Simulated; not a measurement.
# Na3BiH6: a trial structure relaxed, part 2 of 3

The task: take a trial cell of Na3BiH6 to zero force and stress.

DFT PBE, scalar-relativistic, plane waves, PAW. Earlier steps stand in the parts before.

### 4 Final relaxation

The end of the coarse run is made exact in the group found at a tolerance of 0.06 Å and reduced to its primitive cell.

File input.yaml:

```yaml
crystal:
  lattice:
    - [0.0, 4.3361503477, 4.3361503477]
    - [4.3361503477, 0.0, 4.3361503477]
    - [4.3361503477, 4.3361503477, 0.0]
  atoms:
    - { symbol: Na, position: [0.75, 0.75, 0.75] }
    - { symbol: Na, position: [0.25, 0.25, 0.25] }
    - { symbol: Na, position: [0.5, 0.5, 0.5] }
    - { symbol: Bi, position: [0.0, 0.0, 0.0] }
    - { symbol: H, position: [0.7551570632, 0.2448429368, 0.2448429368] }
    - { symbol: H, position: [0.2448429368, 0.2448429368, 0.7551570632] }
    - { symbol: H, position: [0.2448429368, 0.7551570632, 0.7551570632] }
    - { symbol: H, position: [0.2448429368, 0.7551570632, 0.2448429368] }
    - { symbol: H, position: [0.7551570632, 0.2448429368, 0.7551570632] }
    - { symbol: H, position: [0.7551570632, 0.7551570632, 0.2448429368] }
basis:
  ecutwfc: 420
kpoints:
  mp_grid: { grid: [6, 6, 6] }
hamiltonian:
  xc: pbe
scf:
  occupations: { method: gaussian, width: 0.02 }
output:
  forces: true
  stress: true
  eigenvalues: true
relax:
  adjacent_minimum: "off"
  f_tol: 0.01
  max_steps: 80
  cell: { stress_tol: 0.05 }
```

Command:

```sh
$ dft run input.yaml --threads 1 --pin off --max-ram 2048MiB --backend cpu --events-out ev --progress --plain --runs-dir out
```

The log of the run:

```text
Warning: RAYON_NUM_THREADS=1 ignored (pool sized by the plan → 1); use --threads N
Engine: dft, aarch64-unknown-linux-gnu
Pseudopotentials: kind: paw
Pseudopotential: Na, paw, valence charge 9, recommended cutoff 420 eV (normal), Na.paw
Pseudopotential: Bi, paw, valence charge 15, recommended cutoff 420 eV (normal), Bi.paw
Pseudopotential: H, paw, valence charge 1, recommended cutoff 420 eV (normal), H.paw
Functional definition: PBE
  parameter kappa = 0.804
  parameter beta = 0.06672455060314922
  exchange = pbe_x(kappa = kappa, mu = beta*pi^2/3)
  correlation = pbe_c(beta = beta)
Crystal: 10 atoms, lattice volume = 163.058 Å³
Basis set: ecut = 420 eV, 3143 PW (Γ), exchange–correlation on 90×90×90 points (8 copies of the dense FFT grid, shifted against one another)
Bands: 34, of which v1, the nominal top of the filled ones, is band 24 counted from 1 (23 counted from 0)
Symmetry: 48 space group operations
Space group: Fm-3m (ITA 225), of the structure as read, at distance tolerance 5.5e-5 Å
k-points: 16 of 216
Non-local potential: Na, projectors of the file, l = 0: 3, l = 1: 2, l = 2: 1
Non-local potential: Bi, projectors of the file, l = 0: 2, l = 1: 2, l = 2: 2, l = 3: 2
Non-local potential: H, projectors of the file, l = 0: 2, l = 1: 1
PAW form: soft (Blöchl's): semilocal exchange-correlation on the pseudo side does not see the compensation charge
PAW one-centre angular grid: Na, 110 points (default); XC on 64 Gauss nodes
PAW one-centre angular grid: Bi, 590 points (default); XC on 64 Gauss nodes
PAW one-centre angular grid: H, 110 points (default); XC on 64 Gauss nodes
Initial density: superposition of atomic densities (neutral atoms: chi_scale 0, normalization atom), corrected by the library's trained network
Initial wavefunctions: pseudopotential atomic-orbital guess
Functional: x = pbe(κ = 0.804, μ = 0.2195149727645171), c = pbe(β = 0.06672455060314922)
SCF iter   1: F=—  HF=-16949.353759 eV  |F-HF|=—  |Δ(HF+E_count)|=         —  Δρ=1.81e-3  dr2=1.41e-2  ethr=1.77e-3  ⟨swp⟩=7.1  Hψ=2507  notcnv=0  defer=2
preconditioner: auto → Resta (q_TF=auto, 2.225 Å⁻¹)  ε∞=2.8  [insulator: Δε(μ)=1.245 eV  Ē_g=7.411 eV  σ=0.020 eV  W_gap=1.00  n_scr=26 (ndim 8)  ℏωp=10.1 eV  f_vac=0.001  D(μ)=0.00/eV (n_scr^D=0)  ε∞_Penn≈2.8]
SCF iter   2: F=—  HF=-16949.351381 eV  |F-HF|=—  |Δ(HF+E_count)|=   2.38e-3  Δρ=1.07e-3  dr2=3.89e-3  ethr=2.93e-5  ⟨swp⟩=2.4  Hψ=924  notcnv=0  defer=38
SCF iter   3: F=—  HF=-16949.351975 eV  |F-HF|=—  |Δ(HF+E_count)|=   5.95e-4  Δρ=4.43e-4  dr2=4.02e-4  ethr=8.10e-6  ⟨swp⟩=3.0  Hψ=964  notcnv=0  defer=38
SCF iter   4: F=—  HF=-16949.351922 eV  |F-HF|=—  |Δ(HF+E_count)|=   5.32e-5  Δρ=1.09e-4  dr2=3.28e-5  ethr=8.38e-7  ⟨swp⟩=3.0  Hψ=890  notcnv=0  defer=38
SCF iter   5: F=—  HF=-16949.351970 eV  |F-HF|=—  |Δ(HF+E_count)|=   4.75e-5  Δρ=3.37e-5  dr2=2.09e-6  ethr=6.83e-8  ⟨swp⟩=2.0  Hψ=698  notcnv=0  defer=38
SCF iter   6: F=—  HF=-16949.351970 eV  |F-HF|=—  |Δ(HF+E_count)|=   1.88e-7  Δρ=1.24e-5  dr2=1.66e-7  ethr=4.36e-9  ⟨swp⟩=2.0  Hψ=890  notcnv=0  defer=38
SCF iter   7: F=-16949.351970 eV  HF=-16949.351970 eV  |F-HF|=4.39e-9  |Δ(HF+E_count)|=   8.11e-8  Δρ=2.99e-6  dr2=8.38e-9  ethr=2.08e-10  ⟨swp⟩=10.2  Hψ=2485  notcnv=0
SCF 1 converged in 7 iterations: F = -16949.351970 eV  dr2 = 8.38e-9
relax step   1: F+E_penalty+E_count = -16949.35196991 eV  Δ(F+E_penalty+E_count) = +0.000e0 eV  max|allowed force component| = 2.297e-3 eV/Å  Δτ_max = 0.0000 Å  P = +0.234 GPa  Ω = 163.058 Å³  (7 SCF iters, dr2 threshold 1.00e-7 eV, accepted)
Crystal: 10 atoms, lattice volume = 164.601 Å³
Basis set: ecut = 420 eV, 3215 PW (Γ), exchange–correlation on 90×90×90 points (8 copies of the dense FFT grid, shifted against one another)
Initial density: handed on by an earlier stage of this run
Initial wavefunctions: those handed on with the density
iter 1 solved again at ethr=1.50e-6 eV; its pass at ethr=3.10e-3 eV (dr2=7.18e-4 eV) is discarded
SCF iter   1: F=—  HF=-16949.352623 eV  |F-HF|=—  |Δ(HF+E_count)|=         —  Δρ=5.33e-4  dr2=8.19e-4  ethr=1.50e-6  ⟨swp⟩=2.8  Hψ=2432  notcnv=0
preconditioner: auto → Resta (q_TF=auto, 2.222 Å⁻¹)  ε∞=2.9  [insulator: Δε(μ)=1.230 eV  Ē_g=7.360 eV  σ=0.020 eV  W_gap=1.00  n_scr=26 (ndim 8)  ℏωp=10.0 eV  f_vac=0.003  D(μ)=0.00/eV (n_scr^D=0)  ε∞_Penn≈2.9]
SCF iter   2: F=—  HF=-16949.352413 eV  |F-HF|=—  |Δ(HF+E_count)|=   2.10e-4  Δρ=1.96e-4  dr2=1.16e-4  ethr=1.50e-6  ⟨swp⟩=2.0  Hψ=595  notcnv=0
SCF iter   3: F=—  HF=-16949.352461 eV  |F-HF|=—  |Δ(HF+E_count)|=   4.80e-5  Δρ=4.29e-5  dr2=4.92e-6  ethr=2.41e-7  ⟨swp⟩=2.0  Hψ=624  notcnv=0
SCF iter   4: F=—  HF=-16949.352463 eV  |F-HF|=—  |Δ(HF+E_count)|=   1.78e-6  Δρ=1.14e-5  dr2=3.36e-7  ethr=1.02e-8  ⟨swp⟩=2.0  Hψ=648  notcnv=0
SCF iter   5: F=-16949.352463 eV  HF=-16949.352463 eV  |F-HF|=1.78e-9  |Δ(HF+E_count)|=   1.39e-7  Δρ=3.52e-6  dr2=1.65e-8  ethr=2.84e-10  ⟨swp⟩=6.6  Hψ=2258  notcnv=0
SCF 2 converged in 5 iterations: F = -16949.352463 eV  dr2 = 1.65e-8
relax step   2: F+E_penalty+E_count = -16949.35246324 eV  Δ(F+E_penalty+E_count) = -4.933e-4 eV  max|allowed force component| = 1.289e-2 eV/Å  Δτ_max = 0.0019 Å  P = +0.004 GPa  Ω = 164.601 Å³  energy of the carried Pulay correction = -7.325e-4 eV  (5 SCF iters, dr2 threshold 1.36e-7 eV, accepted)
Crystal: 10 atoms, lattice volume = 164.949 Å³
iter 1 solved again at ethr=6.60e-7 eV; its pass at ethr=3.10e-3 eV (dr2=3.17e-4 eV) is discarded
SCF iter   1: F=—  HF=-16949.352361 eV  |F-HF|=—  |Δ(HF+E_count)|=         —  Δρ=3.38e-4  dr2=3.24e-4  ethr=6.60e-7  ⟨swp⟩=2.6  Hψ=1997  notcnv=0
preconditioner: auto → Resta (q_TF=auto, 2.221 Å⁻¹)  ε∞=2.9  [insulator: Δε(μ)=1.224 eV  Ē_g=7.359 eV  σ=0.020 eV  W_gap=1.00  n_scr=26 (ndim 8)  ℏωp=10.0 eV  f_vac=0.002  D(μ)=0.00/eV (n_scr^D=0)  ε∞_Penn≈2.9]
SCF iter   2: F=—  HF=-16949.352274 eV  |F-HF|=—  |Δ(HF+E_count)|=   8.71e-5  Δρ=1.48e-4  dr2=5.02e-5  ethr=6.60e-7  ⟨swp⟩=1.9  Hψ=587  notcnv=0
SCF iter   3: F=—  HF=-16949.352274 eV  |F-HF|=—  |Δ(HF+E_count)|=   4.36e-7  Δρ=2.52e-5  dr2=1.11e-6  ethr=1.05e-7  ⟨swp⟩=2.0  Hψ=610  notcnv=0
SCF iter   4: F=—  HF=-16949.352343 eV  |F-HF|=—  |Δ(HF+E_count)|=   6.89e-5  Δρ=6.36e-6  dr2=1.14e-7  ethr=2.30e-9  ⟨swp⟩=2.1  Hψ=778  notcnv=0
SCF iter   5: F=—  HF=-16949.352343 eV  |F-HF|=—  |Δ(HF+E_count)|=   1.33e-8  Δρ=2.18e-6  dr2=1.19e-8  ethr=2.38e-10  ⟨swp⟩=2.2  Hψ=907  notcnv=0
SCF iter   6: F=-16949.352343 eV  HF=-16949.352343 eV  |F-HF|=3.64e-12  |Δ(HF+E_count)|=   1.01e-9  Δρ=5.87e-7  dr2=8.31e-10  ethr=2.16e-11  ⟨swp⟩=4.0  Hψ=1521  notcnv=0
SCF 3 converged in 6 iterations: F = -16949.352343 eV  dr2 = 8.31e-10
relax step   3: F+E_penalty+E_count = -16949.35234251 eV  Δ(F+E_penalty+E_count) = +1.207e-4 eV  max|allowed force component| = 1.126e-2 eV/Å  Δτ_max = 0.0047 Å  P = +0.014 GPa  Ω = 164.949 Å³  energy of the carried Pulay correction = -8.967e-4 eV  (6 SCF iters, dr2 threshold 1.04e-8 eV, accepted)
Crystal: 10 atoms, lattice volume = 164.863 Å³
iter 1 solved again at ethr=1.03e-7 eV; its pass at ethr=3.10e-3 eV (dr2=4.92e-5 eV) is discarded
SCF iter   1: F=—  HF=-16949.352420 eV  |F-HF|=—  |Δ(HF+E_count)|=         —  Δρ=1.38e-4  dr2=4.95e-5  ethr=1.03e-7  ⟨swp⟩=1.8  Hψ=1857  notcnv=0
preconditioner: auto → Resta (q_TF=auto, 2.221 Å⁻¹)  ε∞=2.9  [insulator: Δε(μ)=1.228 eV  Ē_g=7.358 eV  σ=0.020 eV  W_gap=1.00  n_scr=26 (ndim 8)  ℏωp=10.0 eV  f_vac=0.001  D(μ)=0.00/eV (n_scr^D=0)  ε∞_Penn≈2.9]
SCF iter   2: F=—  HF=-16949.352411 eV  |F-HF|=—  |Δ(HF+E_count)|=   8.36e-6  Δρ=6.25e-5  dr2=7.94e-6  ethr=1.03e-7  ⟨swp⟩=2.0  Hψ=589  notcnv=0
SCF iter   3: F=—  HF=-16949.352387 eV  |F-HF|=—  |Δ(HF+E_count)|=   2.39e-5  Δρ=9.70e-6  dr2=1.39e-7  ethr=1.66e-8  ⟨swp⟩=2.0  Hψ=611  notcnv=0
SCF iter   4: F=—  HF=-16949.352449 eV  |F-HF|=—  |Δ(HF+E_count)|=   6.12e-5  Δρ=1.72e-6  dr2=9.22e-9  ethr=1.65e-11  ⟨swp⟩=5.9  Hψ=2230  notcnv=0
SCF iter   5: F=-16949.352449 eV  HF=-16949.352449 eV  |F-HF|=4.98e-10  |Δ(HF+E_count)|=  7.93e-10  Δρ=7.25e-7  dr2=8.87e-10  ethr=1.65e-11  ⟨swp⟩=4.1  Hψ=1552  notcnv=0
SCF 4 converged in 5 iterations: F = -16949.352449 eV  dr2 = 8.87e-10
relax step   4: F+E_penalty+E_count = -16949.35244864 eV  Δ(F+E_penalty+E_count) = -1.061e-4 eV  max|allowed force component| = 1.091e-5 eV/Å  Δτ_max = 0.0020 Å  P = -0.000 GPa  Ω = 164.863 Å³  energy of the carried Pulay correction = -8.558e-4 eV  (5 SCF iters, dr2 threshold 7.92e-9 eV, accepted)
Initial wavefunctions: pseudopotential atomic-orbital guess (no wavefunctions were taken with the density)
iter 1 solved again at ethr=1.60e-7 eV; its pass at ethr=3.10e-3 eV (dr2=7.68e-5 eV) is discarded
SCF iter   1: F=—  HF=-16949.352413 eV  |F-HF|=—  |Δ(HF+E_count)|=         —  Δρ=1.15e-4  dr2=5.88e-7  ethr=1.60e-7  ⟨swp⟩=3.9  Hψ=4140  notcnv=0
preconditioner: auto → Resta (q_TF=auto, 2.221 Å⁻¹)  ε∞=2.9  [insulator: Δε(μ)=1.229 eV  Ē_g=7.359 eV  σ=0.020 eV  W_gap=1.00  n_scr=26 (ndim 8)  ℏωp=10.0 eV  f_vac=0.001  D(μ)=0.00/eV (n_scr^D=0)  ε∞_Penn≈2.9]
SCF iter   2: F=—  HF=-16949.353017 eV  |F-HF|=—  |Δ(HF+E_count)|=   6.04e-4  Δρ=5.80e-5  dr2=1.28e-7  ethr=1.22e-9  ⟨swp⟩=2.1  Hψ=802  notcnv=0
SCF iter   3: F=—  HF=-16949.353202 eV  |F-HF|=—  |Δ(HF+E_count)|=   1.85e-4  Δρ=5.25e-6  dr2=1.88e-9  ethr=2.66e-10  ⟨swp⟩=2.0  Hψ=880  notcnv=0
SCF iter   4: F=-16949.353203 eV  HF=-16949.353203 eV  |F-HF|=1.61e-9  |Δ(HF+E_count)|=   1.42e-6  Δρ=3.67e-7  dr2=8.71e-11  ethr=1.00e-12  ⟨swp⟩=3.7  Hψ=2312  notcnv=0
SCF 5 converged in 4 iterations: F = -16949.353203 eV  dr2 = 8.71e-11
relax step   5: F+E_penalty+E_count = -16949.35320346 eV  Δ(F+E_penalty+E_count) = -7.548e-4 eV  max|allowed force component| = 7.133e-5 eV/Å  Δτ_max = 0.0000 Å  P = +0.003 GPa  Ω = 164.863 Å³  stress off target by 3.00e-3 GPa  SCF on the basis re-selected at this cell (its energy is not comparable with the rows above)  (4 SCF iters)
basis re-selected at this cell: Δ(F+E_penalty+E_count) = -7.548e-4 eV, ΔP = +0.003 GPa vs the last step (what re-selecting the basis moved, of the pressure what is left beyond the Pulay correction that the steps carried, after the strain that the cell walked since its last selection, with what the two solves' SCF thresholds leave and, on support functions, any second-order correction that the steps lacked; it is no measure of the basis error at this ecutwfc). This SCF's stress stands 3.00e-3 GPa from its target on what of the cell is left free (relax.cell.stress_tol is 5.00e-2 GPa) and its largest allowed force component is 7.13e-5 eV/Å (relax.f_tol is 1.00e-2 eV/Å): within both
SCF converged after 4 iterations
Free energy (F): -16949.353203 eV
Harris-Foulkes:  -16949.353203 eV  (|F-HF|=1.61e-9)
Internal energy: -16949.353203 eV  (E = F + TS)
E sigma→0 (E₀):  -16949.353203 eV
Fermi energy:    3.679154 eV
--- Per-component energies (eV) ---
  E_band       = -900.951972
  E_kinetic    = 740.752262
  E_local      = -6073.922886  (includes V_loc(G=0)·N_el)
  E_nonlocal   = 914.847287
  E_hartree    = 2144.069824
  E_xc         = -321.495621
  E_vxc        = -362.975857  (∫ρ·V_xc dr)
  E_paw        = -11454.288250  (= ΣΔE_a)
  E_vpaw       = -407.785332  (= ΣTr[D̂ρ^β])
  E_aug_tail   = -0.007188  (compensation charges beyond the density's cutoff)
  E_ewald      = -2899.308631
  E_smearing   = -0.000000  (= −TS)
  E_closure    = 0.000000  (closes the sum)
  Σ components = -16949.353203   (vs F -16949.353203, Δ=0.00e0)
--- Forces (eV/Å), atoms counted from 1 ---
  atom   1  Na     0.00000000     0.00000000    -0.00000000
  atom   2  Na    -0.00000000    -0.00000000    -0.00000000
  atom   3  Na     0.00000000    -0.00000000    -0.00000000
  atom   4  Bi    -0.00000000     0.00000000    -0.00000000
  atom   5  H     -0.00007133    -0.00000000     0.00000000
  atom   6  H     -0.00000000    -0.00000000    -0.00007133
  atom   7  H      0.00007133     0.00000000     0.00000000
  atom   8  H     -0.00000000    -0.00007133     0.00000000
  atom   9  H      0.00000000     0.00007133     0.00000000
  atom  10  H      0.00000000     0.00000000     0.00007133
  max |Σ_I F_I| component: 4.26e-18 eV/Å
--- Stress (GPa, compression-positive) ---
        0.003001      -0.000000      -0.000000
       -0.000000       0.003001      -0.000000
       -0.000000      -0.000000       0.003001
  P = ⅓ Tr σ = 0.0030 GPa (0.030 kbar)
--- Band table (eV; the first three rows and the last of 16) ---
  k-point 0: bands = ["-50.2478", "-50.2477", "-48.3319", "-22.1567", "-22.1567", "-22.1567", "-22.1542", "-22.1542", "-22.1542", "-20.2611", "-20.2611", "-20.2611", "-19.8008", "-19.8008", "-19.7981", "-19.7981", "-19.7981", "-8.3680", "-1.1874", "-1.1874", "-1.1874", "0.1759", "1.4633", "1.4633", "5.4789", "5.4789", "5.4789", "5.6272", "5.6272", "5.6272", "7.2330", "7.9187", "11.6467", "12.0104"]
  k-point 1: bands = ["-50.2478", "-50.2477", "-48.3319", "-22.1566", "-22.1566", "-22.1566", "-22.1544", "-22.1543", "-22.1543", "-20.2612", "-20.2612", "-20.2611", "-19.8007", "-19.8007", "-19.7982", "-19.7981", "-19.7981", "-8.3486", "-1.5753", "-1.1736", "-1.1736", "0.6877", "1.3228", "1.3228", "5.1235", "5.4305", "5.7671", "5.7671", "5.8942", "5.8942", "8.0104", "8.0766", "10.6705", "10.7319"]
  k-point 2: bands = ["-50.2478", "-50.2477", "-48.3319", "-22.1561", "-22.1561", "-22.1561", "-22.1549", "-22.1548", "-22.1548", "-20.2613", "-20.2613", "-20.2612", "-19.8006", "-19.8006", "-19.7982", "-19.7981", "-19.7981", "-8.3087", "-2.0544", "-1.1428", "-1.1428", "1.0727", "1.0727", "1.4215", "4.7320", "5.3882", "6.4306", "6.4306", "6.6032", "6.6032", "7.3335", "9.0978", "9.0978", "9.5830"]
  k-point 15: bands = ["-50.2478", "-50.2478", "-48.3319", "-22.1573", "-22.1571", "-22.1563", "-22.1547", "-22.1539", "-22.1537", "-20.2612", "-20.2612", "-20.2611", "-19.8009", "-19.8006", "-19.7983", "-19.7981", "-19.7980", "-8.2660", "-1.7254", "-1.6122", "-1.5395", "0.2209", "1.3337", "2.9218", "4.6843", "5.5366", "6.2883", "6.3184", "6.6962", "8.0784", "8.1671", "8.5444", "9.2304", "9.7210"]
--- Relaxed structure (4 steps of the walk, 4 accepted, 1 SCFs on fresh bases) ---
  F+E_penalty+E_count = -16949.35320346 eV   max|allowed force component| = 7.133e-5 eV/Å   (the final SCF, on the basis selected at the relaxed cell)
  cell:  # Å, volume = 164.8625 Å³
    - [-5.095372032895588e-35, 4.352084593806034, 4.352084593806034]
    - [4.352084593806034, -1.1464587074015077e-34, 4.352084593806034]
    - [4.352084593806034, 4.352084593806034, 4.203681927138861e-34]
  atoms:
    - { symbol: Na, position: [0.75, 0.75, 0.75] }
    - { symbol: Na, position: [0.25, 0.25, 0.25] }
    - { symbol: Na, position: [0.5, 0.5, 0.5] }
    - { symbol: Bi, position: [3.000455479300243e-20, -1.6851887013388314e-34, -1.000151826433414e-20] }
    - { symbol: H, position: [0.7556898811341917, 0.2443101188658084, 0.24431011886580833] }
    - { symbol: H, position: [0.2443101188658084, 0.2443101188658084, 0.7556898811341917] }
    - { symbol: H, position: [0.24431011886580856, 0.7556898811341914, 0.7556898811341914] }
    - { symbol: H, position: [0.2443101188658084, 0.7556898811341917, 0.24431011886580833] }
    - { symbol: H, position: [0.7556898811341914, 0.24431011886580856, 0.7556898811341914] }
    - { symbol: H, position: [0.7556898811341914, 0.7556898811341914, 0.24431011886580856] }
```

Run time: 24 s. Hardware: 1 thread of Arm Neoverse V1, shared host; peak memory 0.43 GiB.

Relaxation path:

```
step  energy from step 1 (eV/cell)  largest force component (eV/Å)  pressure (GPa)  volume (Å³)
   1                        0.0000                          0.0023            0.23       163.06
   2                       -0.0005                          0.0129            0.00       164.60
   3                       -0.0004                          0.0113            0.01       164.95
   4                       -0.0005                          0.0000            0.00       164.86
   5                       -0.0012                          0.0001            0.00       164.86
```

Step 1 is the start. Step 5 repeats the geometry before it on a plane-wave basis chosen anew for that cell, so its energy need not be comparable with the rows above.

Lengths and angles in the start's conventional setting:

|  | before | after | change |
| --- | --- | --- | --- |
| a (Å) | 8.672 | 8.704 | +0.4 % |
| b (Å) | 8.672 | 8.704 | +0.4 % |
| c (Å) | 8.672 | 8.704 | +0.4 % |
| volume (Å³/atom) | 16.31 | 16.49 | +1.1 % |
| shortest distance (Å) | 2.123 | 2.127 | +0.1 % |
| space group (0.01 Å) | Fm-3m | Fm-3m | same |

Forces and stress were held to the start's 48 operations: a distortion of lower symmetry was not tested.

[end of part 2 of 3]
